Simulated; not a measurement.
**GeH₄ (singlet): wB97M-V, B2PLYP, RKS PBE0, RPA-PBE over a scan of the distance Ge1–H2, cc-pVTZ**

Aim: run GeH₄ (singlet) with these functionals over a scan of the distance Ge1–H2, and hold them against the top wave-function level at the same points.

The runs use an electronic-structure code, Gaussian basis; cc-pVTZ, all electrons in the functionals, frozen cores in the correlation of double hybrids and RPA.

Plan: wB97M-V, B2PLYP, RKS PBE0, RPA-PBE, at 1.414 Å; 1.534 Å; 1.701 Å; 2.149 Å; 2.786 Å; 4.197 Å (not every functional at every point).

### 1 The geometry

The geometry derives from a PBE0/def2-TZVP stationary point (not a proven minimum). One bond is set to the value named and the two fragments are kept rigid. No spin-orbit coupling is included. The filled d shell of Ge may be among the frozen orbitals whatever the setting's name suggests.

5 atoms, charge 0, spin multiplicity 1.

Atoms are counted from 1 here; the program's logs count them from 0.

Bond lengths: Ge1–H2 1.534 Å, Ge1–H3 1.534 Å, Ge1–H4 1.534 Å, Ge1–H5 1.534 Å. Angles: H2–Ge1–H3 109.5°, H2–Ge1–H4 109.5°, H2–Ge1–H5 109.5°, H3–Ge1–H4 109.5°, H3–Ge1–H5 109.5°, H4–Ge1–H5 109.5°.

No dispersion term is added; wB97M-V holds VV10 nonlocal correlation.

The geometry shown and the zero of energy belong to the point 1.534 Å. The yardstick, RCCSDT(Q), and other wave-function levels (R restricted, U unrestricted, valence and pair active spaces) come from earlier runs.

### 2 wB97M-V, 1.414 Å

Contents of in.yaml:

```yaml
crystal:
  periodic: [false, false, false]
  atoms:
    - {symbol: Ge, position_ang: [0.000912, 0.000915, 0.000914]}
    - {symbol: H, position_ang: [0.815870, 0.818524, 0.817464]}
    - {symbol: H, position_ang: [-0.886975, -0.883107, 0.886572]}
    - {symbol: H, position_ang: [-0.882912, 0.885428, -0.888311]}
    - {symbol: H, position_ang: [0.888301, -0.886775, -0.881570]}
basis:
  gaussian: {orbitals: cc-pVTZ}
hamiltonian: {xc: {name: wB97M-V}}
output: {orbitals: {seedname: orbitals}}
```

Started as:

```bash
> dft run in.yaml --threads 1 --pin off --events-out ev --progress --plain --max-ram 2816MiB --backend cpu
```

Output, cut to the lines that bear on the results:

```text
Functional definition: wB97M-V
  name "wB97M-V"
  cite "Mardirossian & Head-Gordon, J. Chem. Phys. 144, 214110 (2016) doi:10.1063/1.4952647"
  cite "Becke, J. Chem. Phys. 107, 8554 (1997) doi:10.1063/1.475007"
  cite "Vydrov & Van Voorhis, J. Chem. Phys. 133, 244103 (2010) doi:10.1063/1.3521275"
  # Of w^i u^j: cxij and so on, Table III.
[...]
  gx(w, u) = 1 - cx + cx01*u + cx10*w
  gss(w, u) = css00 + css04*u^4 + css10*w + css20*w^2 + css43*w^4*u^3
  gos(w, u) = cos00 + cos10*w + (cos20 + cos21*u)*w^2 + (cos60 + cos61*u)*w^6
[...]
      + integral(e_c_pw_mod_opposite_spin*gos(b97_w_opposite, b97_u_opposite)) + vv10(b, c)
647 factors; their error is unknown
155 factors; integrals over basis functions are off by at most 7.0e-6 eV
[...]
mean field -56580.24601969 eV, -2079.2856897553 hartree, gradient 2.6e-5 eV, S^2 0.000000; 0 other end points of the search recorded, 0 dependent functions left out
reference -56580.24606306 eV, -2079.2856913490 hartree; 18, 18 occupied and 81, 81 virtual orbitals, 647 factors
Total energy: -56580.24606306 eV, -2079.2856913490 hartree
```

Run time: 3.5 s. Hardware: 1 thread of AMD EPYC 7R13, shared host.

### 3 wB97M-V, 1.534 Å

Contents of in.yaml:

```yaml
crystal:
  periodic: [false, false, false]
  atoms:
    - {symbol: Ge, position_ang: [0.000000, 0.000000, 0.000000]}
    - {symbol: H, position_ang: [0.884324, 0.887199, 0.886047]}
    - {symbol: H, position_ang: [-0.887886, -0.884021, 0.885661]}
    - {symbol: H, position_ang: [-0.883825, 0.884513, -0.889224]}
    - {symbol: H, position_ang: [0.887387, -0.887691, -0.882484]}
basis:
  gaussian: {orbitals: cc-pVTZ}
hamiltonian: {xc: {name: wB97M-V}}
output: {orbitals: {seedname: orbitals}}
```

Launched as before.

Output, cut to the lines that bear on the results:

```text
Functional definition: wB97M-V
  name "wB97M-V"
  cite "Mardirossian & Head-Gordon, J. Chem. Phys. 144, 214110 (2016) doi:10.1063/1.4952647"
  cite "Becke, J. Chem. Phys. 107, 8554 (1997) doi:10.1063/1.475007"
  cite "Vydrov & Van Voorhis, J. Chem. Phys. 133, 244103 (2010) doi:10.1063/1.3521275"
  # Of w^i u^j: cxij and so on, Table III.
[...]
  gx(w, u) = 1 - cx + cx01*u + cx10*w
  gss(w, u) = css00 + css04*u^4 + css10*w + css20*w^2 + css43*w^4*u^3
  gos(w, u) = cos00 + cos10*w + (cos20 + cos21*u)*w^2 + (cos60 + cos61*u)*w^6
[...]
      + integral(e_c_pw_mod_opposite_spin*gos(b97_w_opposite, b97_u_opposite)) + vv10(b, c)
647 factors; their error is unknown
155 factors; integrals over basis functions are off by at most 6.5e-6 eV
[...]
mean field -56580.37597326 eV, -2079.2904654611 hartree, gradient 6.8e-6 eV, S^2 0.000000; 0 other end points of the search recorded, 0 dependent functions left out
reference -56580.37601657 eV, -2079.2904670526 hartree; 18, 18 occupied and 81, 81 virtual orbitals, 647 factors
Total energy: -56580.37601657 eV, -2079.2904670526 hartree
```

Wall time 3.4 s (1 thread of AMD EPYC 7R13, shared host).

### 4 wB97M-V, 1.701 Å

Contents of in.yaml:

```yaml
crystal:
  periodic: [false, false, false]
  atoms:
    - {symbol: Ge, position_ang: [-0.001263, -0.001267, -0.001265]}
    - {symbol: H, position_ang: [0.979112, 0.982293, 0.981016]}
    - {symbol: H, position_ang: [-0.889148, -0.885286, 0.884398]}
    - {symbol: H, position_ang: [-0.885089, 0.883246, -0.890489]}
    - {symbol: H, position_ang: [0.886123, -0.888959, -0.883750]}
basis:
  gaussian: {orbitals: cc-pVTZ}
hamiltonian: {xc: {name: wB97M-V}}
output: {orbitals: {seedname: orbitals}}
```

Same command.

Output, cut to the lines that bear on the results:

```text
Functional definition: wB97M-V
  name "wB97M-V"
  cite "Mardirossian & Head-Gordon, J. Chem. Phys. 144, 214110 (2016) doi:10.1063/1.4952647"
  cite "Becke, J. Chem. Phys. 107, 8554 (1997) doi:10.1063/1.475007"
  cite "Vydrov & Van Voorhis, J. Chem. Phys. 133, 244103 (2010) doi:10.1063/1.3521275"
  # Of w^i u^j: cxij and so on, Table III.
[...]
  gx(w, u) = 1 - cx + cx01*u + cx10*w
  gss(w, u) = css00 + css04*u^4 + css10*w + css20*w^2 + css43*w^4*u^3
  gos(w, u) = cos00 + cos10*w + (cos20 + cos21*u)*w^2 + (cos60 + cos61*u)*w^6
[...]
      + integral(e_c_pw_mod_opposite_spin*gos(b97_w_opposite, b97_u_opposite)) + vv10(b, c)
647 factors; their error is unknown
155 factors; integrals over basis functions are off by at most 9.4e-6 eV
[...]
mean field -56580.16441999 eV, -2079.2826910217 hartree, gradient 6.7e-6 eV, S^2 0.000000; 0 other end points of the search recorded, 0 dependent functions left out
reference -56580.16446344 eV, -2079.2826926184 hartree; 18, 18 occupied and 81, 81 virtual orbitals, 647 factors
Total energy: -56580.16446344 eV, -2079.2826926184 hartree
```

It took 3.3 s on 1 thread of AMD EPYC 7R13, shared host.

From 1.534 Å: +4.9 kcal/mol.

### 5 wB97M-V, 2.149 Å

Contents of in.yaml:

```yaml
crystal:
  periodic: [false, false, false]
  atoms:
    - {symbol: Ge, position_ang: [-0.004657, -0.004672, -0.004666]}
    - {symbol: H, position_ang: [1.233922, 1.237932, 1.236325]}
    - {symbol: H, position_ang: [-0.892543, -0.888693, 0.880995]}
    - {symbol: H, position_ang: [-0.888482, 0.879841, -0.893890]}
    - {symbol: H, position_ang: [0.882729, -0.892364, -0.887150]}
basis:
  gaussian: {orbitals: cc-pVTZ}
hamiltonian: {xc: {name: wB97M-V}}
output: {orbitals: {seedname: orbitals}}
```

The command is unchanged.

Output, cut to the lines that bear on the results:

```text
Functional definition: wB97M-V
  name "wB97M-V"
  cite "Mardirossian & Head-Gordon, J. Chem. Phys. 144, 214110 (2016) doi:10.1063/1.4952647"
  cite "Becke, J. Chem. Phys. 107, 8554 (1997) doi:10.1063/1.475007"
  cite "Vydrov & Van Voorhis, J. Chem. Phys. 133, 244103 (2010) doi:10.1063/1.3521275"
  # Of w^i u^j: cxij and so on, Table III.
[...]
  gx(w, u) = 1 - cx + cx01*u + cx10*w
  gss(w, u) = css00 + css04*u^4 + css10*w + css20*w^2 + css43*w^4*u^3
  gos(w, u) = cos00 + cos10*w + (cos20 + cos21*u)*w^2 + (cos60 + cos61*u)*w^6
[...]
      + integral(e_c_pw_mod_opposite_spin*gos(b97_w_opposite, b97_u_opposite)) + vv10(b, c)
647 factors; their error is unknown
155 factors; integrals over basis functions are off by at most 1.4e-5 eV
[...]
mean field -56578.80721134 eV, -2079.2328145240 hartree, gradient 3.6e-5 eV, S^2 0.000000; 0 other end points of the search recorded, 0 dependent functions left out
reference -56578.80725531 eV, -2079.2328161398 hartree; 18, 18 occupied and 81, 81 virtual orbitals, 647 factors
Total energy: -56578.80725531 eV, -2079.2328161398 hartree
```

It took 3.2 s on 1 thread of AMD EPYC 7R13, shared host.

From 1.534 Å: +36.2 kcal/mol.

### 6 wB97M-V, 2.786 Å

Contents of in.yaml:

```yaml
crystal:
  periodic: [false, false, false]
  atoms:
    - {symbol: Ge, position_ang: [-0.009484, -0.009514, -0.009502]}
    - {symbol: H, position_ang: [1.596230, 1.601419, 1.599340]}
    - {symbol: H, position_ang: [-0.897369, -0.893535, 0.876159]}
    - {symbol: H, position_ang: [-0.893309, 0.874999, -0.898726]}
    - {symbol: H, position_ang: [0.877903, -0.897206, -0.891986]}
basis:
  gaussian: {orbitals: cc-pVTZ}
magnetization: {spin_polarized: true, initial_magnetization: 0}
hamiltonian: {xc: {name: wB97M-V}}
output: {orbitals: {seedname: orbitals}}
```

The command is unchanged.

Output, cut to the lines that bear on the results:

```text
Functional definition: wB97M-V
  name "wB97M-V"
  cite "Mardirossian & Head-Gordon, J. Chem. Phys. 144, 214110 (2016) doi:10.1063/1.4952647"
  cite "Becke, J. Chem. Phys. 107, 8554 (1997) doi:10.1063/1.475007"
  cite "Vydrov & Van Voorhis, J. Chem. Phys. 133, 244103 (2010) doi:10.1063/1.3521275"
  # Of w^i u^j: cxij and so on, Table III.
[...]
  gx(w, u) = 1 - cx + cx01*u + cx10*w
  gss(w, u) = css00 + css04*u^4 + css10*w + css20*w^2 + css43*w^4*u^3
  gos(w, u) = cos00 + cos10*w + (cos20 + cos21*u)*w^2 + (cos60 + cos61*u)*w^6
[...]
      + integral(e_c_pw_mod_opposite_spin*gos(b97_w_opposite, b97_u_opposite)) + vv10(b, c)
647 factors; their error is unknown
155 factors; integrals over basis functions are off by at most 2.0e-5 eV
[...]
mean field -56577.05484673 eV, -2079.1684163120 hartree, gradient 1.5e-5 eV, S^2 0.491895; 1 other end points of the search recorded, 0 dependent functions left out
reference -56577.05489206 eV, -2079.1684179781 hartree; 18, 18 occupied and 81, 81 virtual orbitals, 647 factors
Total energy: -56577.05489206 eV, -2079.1684179781 hartree
```

It took 14 s on 1 thread of AMD EPYC 7R13, shared host; peak memory 0.33 GiB.

From the report: ⟨S²⟩ of the determinant 0.492 (pure singlet: 0.00).

From 1.534 Å: +76.6 kcal/mol.

### 7 wB97M-V, 4.197 Å

Contents of in.yaml:

```yaml
crystal:
  periodic: [false, false, false]
  atoms:
    - {symbol: Ge, position_ang: [-0.020174, -0.020240, -0.020214]}
    - {symbol: H, position_ang: [2.398771, 2.406568, 2.403444]}
    - {symbol: H, position_ang: [-0.908060, -0.904261, 0.865447]}
    - {symbol: H, position_ang: [-0.904000, 0.864273, -0.909438]}
    - {symbol: H, position_ang: [0.867212, -0.907931, -0.902698]}
basis:
  gaussian: {orbitals: cc-pVTZ}
magnetization: {spin_polarized: true, initial_magnetization: 0}
hamiltonian: {xc: {name: wB97M-V}}
output: {forces: true, orbitals: {seedname: orbitals}}
```

The command is unchanged.

Output, cut to the lines that bear on the results:

```text
Functional definition: wB97M-V
  name "wB97M-V"
  cite "Mardirossian & Head-Gordon, J. Chem. Phys. 144, 214110 (2016) doi:10.1063/1.4952647"
  cite "Becke, J. Chem. Phys. 107, 8554 (1997) doi:10.1063/1.475007"
  cite "Vydrov & Van Voorhis, J. Chem. Phys. 133, 244103 (2010) doi:10.1063/1.3521275"
  # Of w^i u^j: cxij and so on, Table III.
[...]
  gx(w, u) = 1 - cx + cx01*u + cx10*w
  gss(w, u) = css00 + css04*u^4 + css10*w + css20*w^2 + css43*w^4*u^3
  gos(w, u) = cos00 + cos10*w + (cos20 + cos21*u)*w^2 + (cos60 + cos61*u)*w^6
[...]
      + integral(e_c_pw_mod_opposite_spin*gos(b97_w_opposite, b97_u_opposite)) + vv10(b, c)
647 factors; their error is unknown
155 factors; integrals over basis functions are off by at most 2.6e-5 eV
[...]
mean field -56576.52458431 eV, -2079.1489295276 hartree, gradient 8.5e-5 eV, S^2 0.992040; 3 other end points of the search recorded, 0 dependent functions left out
[...]
reference -56576.52463328 eV, -2079.1489313272 hartree; 18, 18 occupied and 81, 81 virtual orbitals, 647 factors
Total energy: -56576.52463328 eV, -2079.1489313272 hartree
Atom 0 at    -0.020174    -0.020240    -0.020214 Å, force    -0.124974    -0.125287    -0.125124 eV/Å
Atom 1 at     2.398771     2.406568     2.403444 Å, force    -0.011636    -0.011708    -0.011693 eV/Å
Atom 2 at    -0.908060    -0.904261     0.865447 Å, force     0.041233     0.041391     0.054143 eV/Å
Atom 3 at    -0.904000     0.864273    -0.909438 Å, force     0.041263     0.054196     0.041292 eV/Å
Atom 4 at     0.867212    -0.907931    -0.902698 Å, force     0.054114     0.041407     0.041383 eV/Å
Dipole moment:     0.019203     0.019265     0.019240 e Å
```

Wall time 33 s (1 thread of AMD EPYC 7R13, shared host); peak memory 0.33 GiB.

From the report: ⟨S²⟩ of the determinant 0.992 (pure singlet: 0.00). The determinant of wB97M-V (⟨S²⟩ 0.99) is far from a pure spin state, so its energy mixes those of several spin states; that is harmless only where they are near-degenerate.

From 1.534 Å: +88.8 kcal/mol.

### 8 B2PLYP, 1.414 Å

Contents of in.yaml:

```yaml
crystal:
  periodic: [false, false, false]
  atoms:
    - {symbol: Ge, position_ang: [0.000912, 0.000915, 0.000914]}
    - {symbol: H, position_ang: [0.815870, 0.818524, 0.817464]}
    - {symbol: H, position_ang: [-0.886975, -0.883107, 0.886572]}
    - {symbol: H, position_ang: [-0.882912, 0.885428, -0.888311]}
    - {symbol: H, position_ang: [0.888301, -0.886775, -0.881570]}
basis:
  gaussian: {orbitals: cc-pVTZ}
hamiltonian: {xc: {name: B2PLYP}}
correlation: {electrons: outside_noble_gas}
```

The command is unchanged.

Output, cut to the lines that bear on the results:

```text
Functional definition: B2PLYP
  name "B2PLYP"
  cite "Grimme, J. Chem. Phys. 124, 034108 (2006) doi:10.1063/1.2148954"
  cite "Becke, Phys. Rev. A 38, 3098 (1988) doi:10.1103/PhysRevA.38.3098"
  cite "Lee, Yang & Parr, Phys. Rev. B 37, 785 (1988) doi:10.1103/PhysRevB.37.785"
[...]
573 factors; integrals over basis functions are off by at most 1.3e-3 eV
[...]
mean field -56571.22576051 eV, -2078.9542013446 hartree, gradient 8.1e-7 eV, S^2 0.000000; 0 other end points of the search recorded, 0 dependent functions left out
14 core orbitals not correlated: weight in the atoms' cores, before any rotation towards them, 0.999 or more for the frozen orbitals, at most 0.001 for the correlated occupied ones
reference -56571.22589547 eV, -2078.9542063044 hartree; 4, 4 occupied and 81, 81 virtual orbitals, 573 factors
second order -4.60448760 eV of doubles, -0.00000000 eV of singles
Total energy: -56572.46910712 eV, -2078.9998934899 hartree
```

Run time: 1.8 s. Hardware: 1 thread of AMD EPYC 7R13, shared host.

### 9 B2PLYP, 1.534 Å

Contents of in.yaml:

```yaml
crystal:
  periodic: [false, false, false]
  atoms:
    - {symbol: Ge, position_ang: [0.000000, 0.000000, 0.000000]}
    - {symbol: H, position_ang: [0.884324, 0.887199, 0.886047]}
    - {symbol: H, position_ang: [-0.887886, -0.884021, 0.885661]}
    - {symbol: H, position_ang: [-0.883825, 0.884513, -0.889224]}
    - {symbol: H, position_ang: [0.887387, -0.887691, -0.882484]}
basis:
  gaussian: {orbitals: cc-pVTZ}
hamiltonian: {xc: {name: B2PLYP}}
correlation: {electrons: outside_noble_gas}
```

The command is unchanged.

Output, cut to the lines that bear on the results:

```text
Functional definition: B2PLYP
  name "B2PLYP"
  cite "Grimme, J. Chem. Phys. 124, 034108 (2006) doi:10.1063/1.2148954"
  cite "Becke, Phys. Rev. A 38, 3098 (1988) doi:10.1103/PhysRevA.38.3098"
  cite "Lee, Yang & Parr, Phys. Rev. B 37, 785 (1988) doi:10.1103/PhysRevB.37.785"
[...]
575 factors; integrals over basis functions are off by at most 7.3e-4 eV
[...]
mean field -56571.36762763 eV, -2078.9594148652 hartree, gradient 3.2e-6 eV, S^2 0.000000; 0 other end points of the search recorded, 0 dependent functions left out
14 core orbitals not correlated: weight in the atoms' cores, before any rotation towards them, 0.999 or more for the frozen orbitals, at most 0.001 for the correlated occupied ones
reference -56571.36776134 eV, -2078.9594197789 hartree; 4, 4 occupied and 81, 81 virtual orbitals, 575 factors
second order -4.61802280 eV of doubles, -0.00000000 eV of singles
Total energy: -56572.61462749 eV, -2079.0052412650 hartree
```

Wall time 1.9 s (1 thread of AMD EPYC 7R13, shared host).

### 10 B2PLYP, 1.701 Å

Contents of in.yaml:

```yaml
crystal:
  periodic: [false, false, false]
  atoms:
    - {symbol: Ge, position_ang: [-0.001263, -0.001267, -0.001265]}
    - {symbol: H, position_ang: [0.979112, 0.982293, 0.981016]}
    - {symbol: H, position_ang: [-0.889148, -0.885286, 0.884398]}
    - {symbol: H, position_ang: [-0.885089, 0.883246, -0.890489]}
    - {symbol: H, position_ang: [0.886123, -0.888959, -0.883750]}
basis:
  gaussian: {orbitals: cc-pVTZ}
hamiltonian: {xc: {name: B2PLYP}}
correlation: {electrons: outside_noble_gas}
```

The command is unchanged.

Output, cut to the lines that bear on the results:

```text
Functional definition: B2PLYP
  name "B2PLYP"
  cite "Grimme, J. Chem. Phys. 124, 034108 (2006) doi:10.1063/1.2148954"
  cite "Becke, Phys. Rev. A 38, 3098 (1988) doi:10.1103/PhysRevA.38.3098"
  cite "Lee, Yang & Parr, Phys. Rev. B 37, 785 (1988) doi:10.1103/PhysRevB.37.785"
[...]
576 factors; integrals over basis functions are off by at most 8.5e-4 eV
[...]
mean field -56571.16467981 eV, -2078.9519566702 hartree, gradient 1.4e-6 eV, S^2 0.000000; 0 other end points of the search recorded, 0 dependent functions left out
14 core orbitals not correlated: weight in the atoms' cores, before any rotation towards them, 0.999 or more for the frozen orbitals, at most 0.001 for the correlated occupied ones
reference -56571.16481626 eV, -2078.9519616849 hartree; 4, 4 occupied and 81, 81 virtual orbitals, 576 factors
second order -4.64825271 eV of doubles, -0.00000000 eV of singles
Total energy: -56572.41984449 eV, -2078.9980831217 hartree
```

It took 1.8 s on 1 thread of AMD EPYC 7R13, shared host.

From 1.534 Å: +4.5 kcal/mol.

### 11 B2PLYP, 2.149 Å

Contents of in.yaml:

```yaml
crystal:
  periodic: [false, false, false]
  atoms:
    - {symbol: Ge, position_ang: [-0.004657, -0.004672, -0.004666]}
    - {symbol: H, position_ang: [1.233922, 1.237932, 1.236325]}
    - {symbol: H, position_ang: [-0.892543, -0.888693, 0.880995]}
    - {symbol: H, position_ang: [-0.888482, 0.879841, -0.893890]}
    - {symbol: H, position_ang: [0.882729, -0.892364, -0.887150]}
basis:
  gaussian: {orbitals: cc-pVTZ}
hamiltonian: {xc: {name: B2PLYP}}
correlation: {electrons: outside_noble_gas}
```

The command is unchanged.

Output, cut to the lines that bear on the results:

```text
Functional definition: B2PLYP
  name "B2PLYP"
  cite "Grimme, J. Chem. Phys. 124, 034108 (2006) doi:10.1063/1.2148954"
  cite "Becke, Phys. Rev. A 38, 3098 (1988) doi:10.1103/PhysRevA.38.3098"
  cite "Lee, Yang & Parr, Phys. Rev. B 37, 785 (1988) doi:10.1103/PhysRevB.37.785"
[...]
577 factors; integrals over basis functions are off by at most 1.0e-3 eV
[...]
mean field -56569.80533091 eV, -2078.9020015196 hartree, gradient 5.4e-6 eV, S^2 0.000000; 0 other end points of the search recorded, 0 dependent functions left out
14 core orbitals not correlated: weight in the atoms' cores, before any rotation towards them, 0.999 or more for the frozen orbitals, at most 0.001 for the correlated occupied ones
reference -56569.80547047 eV, -2078.9020066486 hartree; 4, 4 occupied and 81, 81 virtual orbitals, 577 factors
second order -4.80463399 eV of doubles, -0.00000000 eV of singles
Total energy: -56571.10272165 eV, -2078.9496797501 hartree
```

Wall time 1.7 s (1 thread of AMD EPYC 7R13, shared host).

From 1.534 Å: +34.9 kcal/mol.

### 12 B2PLYP, 2.786 Å

Contents of in.yaml:

```yaml
crystal:
  periodic: [false, false, false]
  atoms:
    - {symbol: Ge, position_ang: [-0.009484, -0.009514, -0.009502]}
    - {symbol: H, position_ang: [1.596230, 1.601419, 1.599340]}
    - {symbol: H, position_ang: [-0.897369, -0.893535, 0.876159]}
    - {symbol: H, position_ang: [-0.893309, 0.874999, -0.898726]}
    - {symbol: H, position_ang: [0.877903, -0.897206, -0.891986]}
basis:
  gaussian: {orbitals: cc-pVTZ}
magnetization: {spin_polarized: true, initial_magnetization: 0}
hamiltonian: {xc: {name: B2PLYP}}
correlation: {electrons: outside_noble_gas}
```

Launched as before.

Output, cut to the lines that bear on the results:

```text
Functional definition: B2PLYP
  name "B2PLYP"
  cite "Grimme, J. Chem. Phys. 124, 034108 (2006) doi:10.1063/1.2148954"
  cite "Becke, Phys. Rev. A 38, 3098 (1988) doi:10.1103/PhysRevA.38.3098"
  cite "Lee, Yang & Parr, Phys. Rev. B 37, 785 (1988) doi:10.1103/PhysRevB.37.785"
[...]
573 factors; integrals over basis functions are off by at most 1.4e-3 eV
[...]
mean field -56568.24990888 eV, -2078.8448408143 hartree, gradient 8.4e-7 eV, S^2 0.622947; 3 other end points of the search recorded, 0 dependent functions left out
14 core orbitals not correlated: weight in the atoms' cores, before any rotation towards them, 0.999 or more for the frozen orbitals, at most 0.001 for the correlated occupied ones
reference -56568.25005088 eV, -2078.8448460329 hartree; 4, 4 occupied and 81, 81 virtual orbitals, 573 factors
second order -4.11049905 eV of doubles, -0.00000000 eV of singles
Total energy: -56569.35988563 eV, -2078.8856317075 hartree
```

Run time: 7.5 s. Hardware: 1 thread of AMD EPYC 7R13, shared host.

From the report: ⟨S²⟩ of the determinant 0.623 (pure singlet: 0.00). The determinant of B2PLYP (⟨S²⟩ 0.62) is far from a pure spin state, so its energy mixes those of several spin states; that is harmless only where they are near-degenerate.

From 1.534 Å: +75.1 kcal/mol.

(Part 1 of 2 ends here.)
